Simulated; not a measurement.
# KF (Carobbiite): vibrational, elastic and dielectric response, part 2 of 2

This session takes KF (Carobbiite) and sets out to find the equilibrium cell, tighten the relaxation for response calculations, compute the phonons at Γ and, if it has a gap, its response to an electric field and compute the elastic constants.

DFT LDA, scalar-relativistic, plane waves, PAW.

### Step 4. Second relaxation

Input file input.yaml:

```yaml
crystal:
  lattice:
    - [0.0, 2.5812889743, 2.5812889743]
    - [2.5812889743, 0.0, 2.5812889743]
    - [2.5812889743, 2.5812889743, 0.0]
  atoms:
    - { symbol: K, position: [0.0, 0.0, 0.0] }
    - { symbol: F, position: [0.5, 0.5, 0.5] }
basis:
  ecutwfc: 420
kpoints:
  mp_grid: { grid: [8, 8, 8] }
hamiltonian:
  xc: lda
scf:
  occupations: { method: gaussian, width: 0.02 }
output:
  forces: true
  stress: true
  eigenvalues: true
relax:
  adjacent_minimum: "off"
  f_tol: 0.005
  max_steps: 80
  cell: { stress_tol: 0.05 }
```

On the command line:

```sh
> dft run input.yaml --threads 1 --pin off --max-ram 2560MiB --backend cpu --events-out ev --progress --plain --runs-dir out
```

Output, cut to the lines that bear on the results:

```text
Warning: RAYON_NUM_THREADS=1 ignored (pool sized by the plan → 1); use --threads N
[...]
Pseudopotentials: kind: paw
Pseudopotential: K, paw, valence charge 9, recommended cutoff 420 eV (normal), K.paw
Pseudopotential: F, paw, valence charge 7, recommended cutoff 420 eV (normal), F.paw
Functional definition: SPW92
[...]
Crystal: 2 atoms, lattice volume = 34.399 Å³
Basis set: ecut = 420 eV, 645 PW (Γ)
Bands: 12, of which v1, the nominal top of the filled ones, is band 8 counted from 1 (7 counted from 0)
Symmetry: 48 space group operations
Space group: Fm-3m (ITA 225), of the structure as read, at distance tolerance 3.3e-5 Å
k-points: 29 of 512
[...]
SCF iter   1: F=—  HF=-2292.800177 eV  |F-HF|=—  |Δ(HF+E_count)|=         —  Δρ=1.66e-2  dr2=7.00e-2  ethr=1.77e-3  ⟨swp⟩=6.4  Hψ=2264  notcnv=0
[...]
  atom   1  K     -0.00000000    -0.00000000    -0.00000000
  atom   2  F      0.00000000     0.00000000    -0.00000000
[...]
--- Stress (GPa, compression-positive) ---
       -0.011205       0.000000      -0.000000
        0.000000      -0.011205      -0.000000
        0.000000       0.000000      -0.011205
  P = ⅓ Tr σ = -0.0112 GPa (-0.112 kbar)
--- Band table (eV; the first three rows and the last of 29) ---
  k-point 0: bands = ["-23.6401", "-16.5129", "-6.9760", "-6.9760", "-6.9760", "1.7756", "1.7756", "1.7756", "8.1418", "12.5715", "12.5715", "12.5715"]
[...]
--- Relaxed structure (1 steps of the walk, 1 accepted, 1 SCFs on fresh bases) ---
  F+E_penalty+E_count = -2292.77874894 eV   max|allowed force component| = 4.786e-29 eV/Å   (the final SCF, on the basis selected at the relaxed cell)
  cell:  # Å, volume = 34.3985 Å³
    - [0.0, 2.5812889743, 2.5812889743]
    - [2.5812889743, 0.0, 2.5812889743]
    - [2.5812889743, 2.5812889743, 0.0]
  atoms:
    - { symbol: K, position: [0.0, 0.0, 0.0] }
    - { symbol: F, position: [0.49999999999999994, 0.49999999999999994, 0.49999999999999994] }
```

Run time: 1.7 s. Hardware: 1 thread of Arm Neoverse V1, shared host; peak memory 0.27 GiB.

Step by step:

```csv
step,energy from step 1 (eV/cell),largest force component (eV/Å),pressure (GPa),volume (Å³)
1,0.0000,0.0000,-0.01,34.40
2,0.0000,0.0000,-0.01,34.40
```

Step 1 is the start. Step 2 repeats the geometry before it on a plane-wave basis chosen anew for that cell, so its energy need not be comparable with the rows above.

Lengths and angles in the start's conventional setting:

|  | before | after | change |
| --- | --- | --- | --- |
| a (Å) | 5.163 | 5.163 | 0.0 % |
| b (Å) | 5.163 | 5.163 | 0.0 % |
| c (Å) | 5.163 | 5.163 | 0.0 % |
| volume (Å³/atom) | 17.20 | 17.20 | 0.0 % |
| shortest distance (Å) | 2.581 | 2.581 | 0.0 % |
| space group (0.01 Å) | Fm-3m | Fm-3m | same |

Forces and stress were held to the start's 48 operations: a distortion of lower symmetry was not tested.

### Step 5. Relaxing to 0.001 eV/Å

The response runs start from a cell at rest, found with their own mesh and filling of the bands.

input.yaml, as its differences from that of step 4:

```diff
@@ -15,3 +15,3 @@
 scf:
-  occupations: { method: gaussian, width: 0.02 }
+  occupations: { method: fixed }
 output:
@@ -20,6 +20,10 @@
   eigenvalues: true
+  write_density: true
+  write_potential: true
+  elf: true
+  volumetric_format: npy
 relax:
   adjacent_minimum: "off"
-  f_tol: 0.005
-  max_steps: 80
-  cell: { stress_tol: 0.05 }
+  f_tol: 0.001
+  max_steps: 60
+  cell: { stress_tol: 0.01 }
```

On the command line:

```sh
> dft run input.yaml --threads 1 --pin off --max-ram 2560MiB --backend cpu --events-out ev --progress --plain --runs-dir out
```

Output, cut to the lines that bear on the results:

```text
Warning: RAYON_NUM_THREADS=1 ignored (pool sized by the plan → 1); use --threads N
[...]
[... 4 set-up lines as earlier in the session ...]
[...]
Crystal: 2 atoms, lattice volume = 34.399 Å³
Basis set: ecut = 420 eV, 645 PW (Γ)
Bands: 12, of which v1, the nominal top of the filled ones, is band 8 counted from 1 (7 counted from 0)
[... 2 set-up lines as earlier in the session ...]
k-points: 29 of 512
[...]
SCF iter   1: F=—  HF=-2292.800199 eV  |F-HF|=—  |Δ(HF+E_count)|=         —  Δρ=1.66e-2  dr2=7.00e-2  ethr=1.77e-3  ⟨swp⟩=4.6  Hψ=1892  notcnv=0  defer=47
[...]
--- Stress (GPa, compression-positive) ---
        0.000037      -0.000000      -0.000000
       -0.000000       0.000037      -0.000000
       -0.000000      -0.000000       0.000037
  P = ⅓ Tr σ = 0.0000 GPa (0.000 kbar)
--- Band table (eV; the first three rows and the last of 29) ---
  k-point 0: bands = ["-23.6375", "-16.5110", "-6.9731", "-6.9731", "-6.9731", "1.7776", "1.7776", "1.7776", "8.1453", "12.5742", "12.5742", "12.5742"]
[...]
--- Relaxed structure (2 steps of the walk, 2 accepted, 1 SCFs on fresh bases) ---
  F+E_penalty+E_count = -2292.77877644 eV   max|allowed force component| = 9.894e-30 eV/Å   (the final SCF, on the basis selected at the relaxed cell)
  cell:  # Å, volume = 34.3898 Å³
    - [-1.146458707401508e-34, 2.5810700629950065, 2.5810700629950065]
    - [2.5810700629950065, 7.643058049343385e-35, 2.5810700629950065]
    - [2.5810700629950065, 2.5810700629950065, 7.643058049343385e-35]
  atoms:
    - { symbol: K, position: [3.497398665627255e-36, -5.828997776045426e-36, -2.7201989621545314e-36] }
    - { symbol: F, position: [0.5, 0.5, 0.5] }
```

It took 3 s on 1 thread of Arm Neoverse V1, shared host; peak memory 0.26 GiB.

Step by step:

```csv
step,E - E(step 1) (eV/cell),largest force component (eV/Å),pressure (GPa),volume (Å³)
1,0.0000,0.0000,-0.01,34.40
2,0.0000,0.0000,0.00,34.39
3,0.0000,0.0000,0.00,34.39
```

Step 1 is the start. Step 3 repeats the geometry before it on a plane-wave basis chosen anew for that cell, so its energy need not be comparable with the rows above.

Lengths and angles in the start's conventional setting:

|  | before | after | change |
| --- | --- | --- | --- |
| a (Å) | 5.163 | 5.162 | 0.0 % |
| b (Å) | 5.163 | 5.162 | 0.0 % |
| c (Å) | 5.163 | 5.162 | 0.0 % |
| volume (Å³/atom) | 17.20 | 17.19 | 0.0 % |
| shortest distance (Å) | 2.581 | 2.581 | 0.0 % |
| space group (0.01 Å) | Fm-3m | Fm-3m | same |

Forces and stress were held to the start's 48 operations: a distortion of lower symmetry was not tested.

The maps below are laid out on this run's own conventional cell (a, b, c = 5.162, 5.162, 5.162 Å).

Density in a lattice plane of the grid's cell (edges 5.16 and 5.16 Å, at 0.000 of the third edge), which holds K and F.

Ten even steps from ' ' (0.03 e/Å³) to '@' (12.76 e/Å³):
```
----::..            ::++##++::            ..::--
::::..              ..::::::..              ..::
..                                              
                                                
                                                
                                                
                        ..                      
::::..              ..::::::..              ..::
##++::            ..::------::..            ::++
@@%%==..          ..::------::..          ..==%%
##++::            ..::------::..            ::++
::::..              ..::::::..              ..::
                        ..                      
                                                
                                                
                                                
..                                              
::::..              ..::::::..              ..::
----::..            ::++##++::            ..::--
----::..          ..==%%@@%%==..          ..::--
```
Columns run along the first of these edges and rows up along the second, over one cell in 24 and 20 even steps from the bottom left corner. Atoms in the plane (fractional): K at (0.00, 0.00), K at (0.50, 0.50), F at (0.00, 0.50), F at (0.50, 1.00).

ELF in the same plane.

Ten even steps from ' ' (0.01) to '@' (0.87):
```
##%%@@@@%%--  ::**%%@@%%##%%@@%%**::  --%%@@@@%%
@@@@@@@@##::  ..++%%@@@@@@@@@@%%++..  ::##@@@@@@
@@@@@@##==..  ..--++##%%%%%%##++--    ..==##@@@@
++++==::..        ..::------::..        ..::==++
                                                
----::..        ..::==++++++==::..        ..::--
%%%%##++--..  ..==##@@@@@@@@@@##==..    --++##%%
@@@@@@%%++..  ::##@@@@@@@@@@@@@@##::  ..++%%@@@@
##%%@@%%**::  --%%@@@@%%##%%@@@@%%--  ::**%%@@%%
==**%%@@**::  ==%%@@@@##++##@@@@%%==  ::**@@%%**
##%%@@%%**::  --%%@@@@%%##%%@@@@%%--  ::**%%@@%%
@@@@@@%%++..  ::##@@@@@@@@@@@@@@##::  ..++%%@@@@
%%%%##++--    ..==##@@@@@@@@@@##==..  ..--++##%%
----::..        ..::==++++++==::..        ..::--
                                                
++++==::..        ..::------::..        ..::==++
@@@@@@##==..    --++##%%%%%%##++--..  ..==##@@@@
@@@@@@@@##::  ..++%%@@@@@@@@@@%%++..  ::##@@@@@@
##%%@@@@%%--  ::**%%@@%%##%%@@%%**::  --%%@@@@%%
++##@@@@%%==  ::**@@%%**==**%%@@**::  ==%%@@@@##
```
Columns run along the first of these edges and rows up along the second, over one cell in 24 and 20 even steps from the bottom left corner. Atoms in the plane (fractional): K at (0.00, 0.00), K at (0.50, 0.50), F at (0.00, 0.50), F at (0.50, 1.00).

Both are smooth fields of the valence electrons: close to the nuclei they are not physical.

The highest ELF values outside the cores: 0.82 in the shell around F, 0.6 Å from F.

### Step 6. Linear response at Γ

Input file input.yaml:

```yaml
crystal:
  lattice:
    - [0.0, 2.581070063, 2.581070063]
    - [2.581070063, 0.0, 2.581070063]
    - [2.581070063, 2.581070063, 0.0]
  atoms:
    - { symbol: K, position: [0.0, 0.0, 0.0] }
    - { symbol: F, position: [0.5, 0.5, 0.5] }
basis:
  ecutwfc: 420
kpoints:
  mp_grid: { grid: [8, 8, 8] }
hamiltonian:
  xc: lda
scf:
  occupations: { method: fixed }
output:
  eigenvalues: true
phonons:
  method: dfpt
  dielectric: true
  rigid_motions: translations
  eigenvectors: true
```

On the command line:

```sh
> dft run input.yaml --threads 1 --pin off --max-ram 2560MiB --backend cpu --events-out ev --progress --plain --runs-dir out
```

Output:

```text
Warning: RAYON_NUM_THREADS=1 ignored (pool sized by the plan → 1); use --threads N
[... 7 set-up lines as earlier in the session ...]
Crystal: 2 atoms, lattice volume = 34.390 Å³
Basis set: ecut = 420 eV, 645 PW (Γ), exchange–correlation on 50×50×50 points (8 copies of the dense FFT grid, shifted against one another)
Bands: 12, of which v1, the nominal top of the filled ones, is band 8 counted from 1 (7 counted from 0)
[... 1 set-up line as earlier in the session ...]
k-points: 59 of 512 (irreducible under 8 space group operations, time reversal used)
[... 10 set-up lines as earlier in the session ...]
SCF iter   1: F=—  HF=-2292.800285 eV  |F-HF|=—  |Δ(HF+E_count)|=         —  Δρ=1.63e-2  dr2=6.75e-2  ethr=1.77e-3  ⟨swp⟩=4.4  Hψ=3853  notcnv=0  defer=95
preconditioner: auto → none  [insulator: Δε(μ)=6.072 eV  Ē_g=19.815 eV  n_scr=8 (ndim 8)  ℏωp=25.3 eV  f_vac=0.096  ε∞_Penn≈2.6]
SCF iter   2: F=—  HF=-2292.784775 eV  |F-HF|=—  |Δ(HF+E_count)|=   1.55e-2  Δρ=1.04e-2  dr2=1.94e-2  ethr=4.22e-4  ⟨swp⟩=2.0  Hψ=1709  notcnv=0  defer=107
SCF iter   3: F=—  HF=-2292.779093 eV  |F-HF|=—  |Δ(HF+E_count)|=   5.68e-3  Δρ=2.29e-3  dr2=9.01e-4  ethr=1.21e-4  ⟨swp⟩=2.0  Hψ=1233  notcnv=0  defer=116
SCF iter   4: F=—  HF=-2292.778785 eV  |F-HF|=—  |Δ(HF+E_count)|=   3.09e-4  Δρ=4.59e-4  dr2=2.28e-5  ethr=5.63e-6  ⟨swp⟩=3.0  Hψ=1205  notcnv=0  defer=114
SCF iter   5: F=—  HF=-2292.778776 eV  |F-HF|=—  |Δ(HF+E_count)|=   8.72e-6  Δρ=3.16e-5  dr2=1.92e-7  ethr=1.43e-7  ⟨swp⟩=2.0  Hψ=929  notcnv=0  defer=2
SCF iter   6: F=—  HF=-2292.778776 eV  |F-HF|=—  |Δ(HF+E_count)|=   1.63e-7  Δρ=1.11e-5  dr2=2.68e-8  ethr=1.20e-9  ⟨swp⟩=2.0  Hψ=1178  notcnv=0
SCF iter   7: F=—  HF=-2292.778776 eV  |F-HF|=—  |Δ(HF+E_count)|=   7.12e-9  Δρ=1.96e-6  dr2=8.89e-10  ethr=1.68e-10  ⟨swp⟩=2.0  Hψ=881  notcnv=0
SCF iter   8: F=-2292.778776 eV  HF=-2292.778776 eV  |F-HF|=9.09e-12  |Δ(HF+E_count)|=  2.57e-10  Δρ=2.28e-7  dr2=1.07e-11  ethr=1.00e-12  ⟨swp⟩=7.1  Hψ=4040  notcnv=0
SCF 1 converged in 8 iterations: F = -2292.778776 eV  dr2 = 1.07e-11
DFPT response loops at Γ: preconditioner auto → none (the input reference at scf.mixing.eps_inf says where Resta's filter doesn't serve); β = 0.50; Broyden in place of MSR1
SCF converged after 8 iterations
Free energy (F): -2292.778776 eV
Harris-Foulkes:  -2292.778776 eV  (|F-HF|=9.09e-12)
Internal energy: -2292.778776 eV  (E = F + TS)
E sigma→0 (E₀):  -2292.778776 eV
Fermi energy:    1.777622 eV
--- Per-component energies (eV) ---
  E_band       = -114.974425
  E_kinetic    = 460.911815
  E_local      = -1056.584657  (includes V_loc(G=0)·N_el)
  E_nonlocal   = 91.157060
  E_hartree    = 376.622154
  E_xc         = -212.319098
  E_vxc        = -266.264378  (∫ρ·V_xc dr)
  E_paw        = -930.125296  (= ΣΔE_a)
  E_vpaw       = -97.440450  (= ΣTr[D̂ρ^β])
  E_aug_tail   = 0.001990  (compensation charges beyond the density's cutoff)
  E_ewald      = -1022.813495
  E_core_change = 0.370752  (= ΣΔE_core)
  E_smearing   = -0.000000  (= −TS)
  E_closure    = -0.000000  (closes the sum)
  Σ components = -2292.778776   (vs F -2292.778776, Δ=0.00e0)
--- Band table (eV; the first three rows and the last of 59) ---
  k-point 0: bands = ["-23.6375", "-16.5110", "-6.9731", "-6.9731", "-6.9731", "1.7776", "1.7776", "1.7776", "8.1453", "12.5742", "12.5742", "12.5742"]
  k-point 1: bands = ["-23.6135", "-16.5361", "-7.0261", "-6.9797", "-6.9797", "1.6027", "1.7057", "1.7057", "8.6269", "12.2863", "12.8116", "12.8116"]
  k-point 2: bands = ["-23.5545", "-16.5973", "-7.1525", "-6.9953", "-6.9953", "1.2384", "1.5381", "1.5381", "9.7873", "11.9370", "13.4091", "13.4091"]
  k-point 58: bands = ["-23.4296", "-16.6122", "-7.5541", "-7.5541", "-7.0773", "1.2619", "1.6593", "1.6593", "11.5728", "11.5728", "13.4416", "15.7623"]
--- Phonons (Γ-DFPT): 2 representative perturbations + reference, on 59 of 512 k-points (Σ response iterations 6) ---
  k mesh reduced under 8 symmetry operations, with k and −k counted as one. Each operation leaves every solved perturbation unchanged. A smaller set is not considered because the run solves the response to a homogeneous field
  ASR residual: 2.015e-4 → 0.000e0 eV/Å²; symmetrization residual: 1.361e-6 eV/Å²
  ASR residual per site (eV/Å²): 5.77e-5 2.02e-4
  Γ frequencies (cm⁻¹): 0.00 0.00 0.00 210.60 210.60 210.60
  ε∞ (high-frequency dielectric tensor):
        2.097353    -0.000000    -0.000000
        0.000000     2.097353    -0.000000
        0.000000     0.000000     2.097353
  ε⁰ (static dielectric tensor: ions relaxed, cell fixed):
        5.432972    -0.000000    -0.000000
        0.000000     5.432972    -0.000000
       -0.000000    -0.000000     5.432972
  ε⁰ − ε∞ (ionic part):
        3.335619    -0.000000    -0.000000
       -0.000000     3.335619    -0.000000
       -0.000000    -0.000000     3.335619
  softest optical mode at Γ: 210.60 cm⁻¹; the repairs (sum rule, projections) moved no ω² at Γ by more than (1.73 cm⁻¹)²
  Born effective charges Z* (e; rows j = field, columns β = displacement):
    site 0:
         1.14979    0.00000   -0.00000
        -0.00000    1.14979   -0.00000
        -0.00000   -0.00000    1.14979
    site 1:
        -1.14979   -0.00000    0.00000
         0.00000   -1.14979    0.00000
         0.00000    0.00000   -1.14979
  Z* charge neutrality: 2.571e-7 e pre-enforcement
  k-mesh period / interband length: 29.2 Å / 0.88 Å = 33.31 at k = (0.0000, 0.0000, 0.0000), direct gap 6.368 eV — 14 or more, which is no proof of convergence
  optical modes at Γ without the LO–TO term, one row a degenerate level:
      ω (cm⁻¹)  modes    IR ((D/Å)²/amu)
        210.60      3             7.1564
  optical modes at Γ + LO–TO along q̂ = [1.0000, 0.0000, 0.0000]:
      ω (cm⁻¹)  modes    IR ((D/Å)²/amu)
        210.60      2             4.7709
        338.96      1             2.3855
  optical modes at Γ + LO–TO along q̂ = [0.0000, 1.0000, 0.0000]:
      ω (cm⁻¹)  modes    IR ((D/Å)²/amu)
        210.60      2             4.7709
        338.96      1             2.3855
  optical modes at Γ + LO–TO along q̂ = [0.0000, 0.0000, 1.0000]:
      ω (cm⁻¹)  modes    IR ((D/Å)²/amu)
        210.60      2             4.7709
        338.96      1             2.3855
```

Run time: 11 s. Hardware: 1 thread of Arm Neoverse V1, shared host; peak memory 0.36 GiB.

The optical modes at Γ, the three translations left out and without the macroscopic field of LO modes (i: imaginary):

```tsv
cm⁻¹	THz	modes	IR intensity ((D/Å)²/amu)
211	6.31	3	7.16
```

Displacements in the lowest optical mode (211 cm⁻¹), eigenvector over the root of the mass, scaled so that the longest move is 1. It is one member of a degenerate level, so its direction within the level is arbitrary.

```tsv
atom	x	y	z
K1	0.00	0.00	0.49
F2	0.00	0.00	-1.00
```

Born effective charges (e), diagonal parts, one row a distinct site:

```tsv
atom	Z*xx	Z*yy	Z*zz	mean
K1	1.15	1.15	1.15	1.15
F2	-1.15	-1.15	-1.15	-1.15
```

Each polar mode adds Δε = (4.92064×10⁷/V)·S/ν² along x (S its oscillator strength in e²/amu, ν in cm⁻¹, V = 34.39 Å³):

```tsv
ν (cm⁻¹)	S_xx	Δε
210.6	0.1034	3.34
```

The sum is 3.34; with ε∞,xx = 2.10 that makes 5.43, and the run's static tensor has 5.43.

For a wave vector along x the longitudinal modes lie at 339 cm⁻¹. The Lyddane–Sachs–Teller product Π(ν_LO/ν_TO)² = 2.59 matches ε0/ε∞ = 2.59.

### Step 7. Elastic constants, atoms relaxed

input.yaml, as its differences from that of step 6:

```diff
@@ -17,7 +17,7 @@
 output:
+  forces: true
+  stress: true
   eigenvalues: true
-phonons:
-  method: dfpt
-  dielectric: true
-  rigid_motions: translations
-  eigenvectors: true
+elastic:
+  mode: relaxed_ion
+  stencil: two_point
```

On the command line:

```sh
> dft run input.yaml --threads 1 --pin off --max-ram 2560MiB --backend cpu --events-out ev --progress --plain --runs-dir out
```

Output, cut to the lines that bear on the results:

```text
Warning: RAYON_NUM_THREADS=1 ignored (pool sized by the plan → 1); use --threads N
[...]
[... 4 set-up lines as earlier in the session ...]
[...]
Crystal: 2 atoms, lattice volume = 34.390 Å³
Basis set: ecut = 420 eV, 645 PW (Γ)
Bands: 12, of which v1, the nominal top of the filled ones, is band 8 counted from 1 (7 counted from 0)
[... 2 set-up lines as earlier in the session ...]
k-points: 29 of 512
[...]
SCF iter   1: F=—  HF=-2292.800226 eV  |F-HF|=—  |Δ(HF+E_count)|=         —  Δρ=1.66e-2  dr2=7.00e-2  ethr=1.77e-3  ⟨swp⟩=4.6  Hψ=1892  notcnv=0  defer=47
[...]
  moduli (Voigt/Reuss/Hill, GPa): K = 43.71/43.71/43.71   G = 23.90/18.34/21.12   E = 54.58   ν = 0.292
  mechanically stable: yes (min eigenvalue of sym C = 13.52 GPa)
  strain η (Voigt 11):  stress-route row diagonal C_11 = 96.35 GPa, energy-path curvature d²(F+E_count+ΔE)/dδ²/Ω₀ = 98.01 GPa
         δ    σ_11 (GPa)             F (eV)   n_scf  n_hpsi   n_pw
    -2.000e-3      -0.1954       -2292.7787612       7   12491    692   relax 0 steps, max|allowed force component| 3.06e-30 eV/Å
     2.000e-3       0.1900       -2292.7787461       6   10843    692   relax 0 steps, max|allowed force component| 3.11e-30 eV/Å
  strain η (Voigt 23):  stress-route row diagonal C_44 = 13.52 GPa, energy-path curvature d²(F+E_count+ΔE)/dδ²/Ω₀ = 15.38 GPa
         δ    σ_23 (GPa)             F (eV)   n_scf  n_hpsi   n_pw
    -2.000e-3      -0.0270       -2292.7787681       6   18801    692   relax 0 steps, max|allowed force component| 2.21e-29 eV/Å
     2.000e-3       0.0270       -2292.7787681       5   15883    692   relax 0 steps, max|allowed force component| 1.95e-29 eV/Å
```

Wall time 6.4 s (1 thread of Arm Neoverse V1, shared host); peak memory 0.31 GiB.

Derived from the tensor and the density, 2.805 g/cm³, with v_l = √((B+4G/3)/ρ), v_t = √(G/ρ), v_m = [(2/v_t³+1/v_l³)/3]^(−1/3) and Θ = (ħ/k_B)·v_m·(6π²n/V)^(1/3):

| quantity | value |
| --- | --- |
| bulk modulus B | 43.7 GPa |
| shear modulus G | 21.1 GPa |
| B/G | 2.07 |
| universal anisotropy index | 1.52 |
| sound speeds v_l, v_t | 5062, 2744 m/s |
| Debye temperature Θ | 353 K |

Young's modulus by Cartesian direction:

```tsv
direction	E (GPa)
(1, 0, 0)	91
(0, 1, 0)	91
(0, 0, 1)	91
(1, 1, 0)	43
(1, 0, 1)	43
(0, 1, 1)	43
(1, 1, 1)	37
```

### Step 8. Outcome

The summary covers parts 1 to 2. Changes of volume or cell count from the first structure of part 1.

| quantity | value |
| --- | --- |
| relaxed cell (conventional) | a = 5.162 Å, b = 5.162 Å, c = 5.162 Å, α = 90.00°, β = 90.00°, γ = 90.00° |
| space group (0.01 Å) | Fm-3m (No. 225) |
| volume | 17.19 Å³/atom |
| formation energy (elements from runs with the same settings, not shown) | -2.92 eV/atom |
| optical modes at Γ (without the LO field) | 211 cm⁻¹ |
| ε∞, principal values | 2.10 |
| ε0 with the ions free | 5.4 |
| mean Born charges | K +1.15, F -1.15 e |
| LO modes for q along x | 339 cm⁻¹ |
| C11, C12, C44 (relaxed-ion) | 96, 17, 14 GPa |
| B, G, E (Hill) (relaxed-ion) | 44, 21, 55 GPa |
| Poisson ratio (relaxed-ion) | 0.29 |
| Debye temperature | 353 K |

**Reading.** Relaxation lowered the volume by 9.9 %. LDA usually gives cells that are too small. No zone-centre mode is imaginary. That tests stability at Γ alone. The ions give 61 % of the static dielectric constant. It is stable against strain: the least eigenvalue of C is 14 GPa. B/G = 2.07 lies over 1.75, which by Pugh's rule of thumb suggests ductile behaviour (a rule drawn from metals; insulators like this are brittle in practice); Young's modulus ranges from about 37 to 91 GPa with direction.
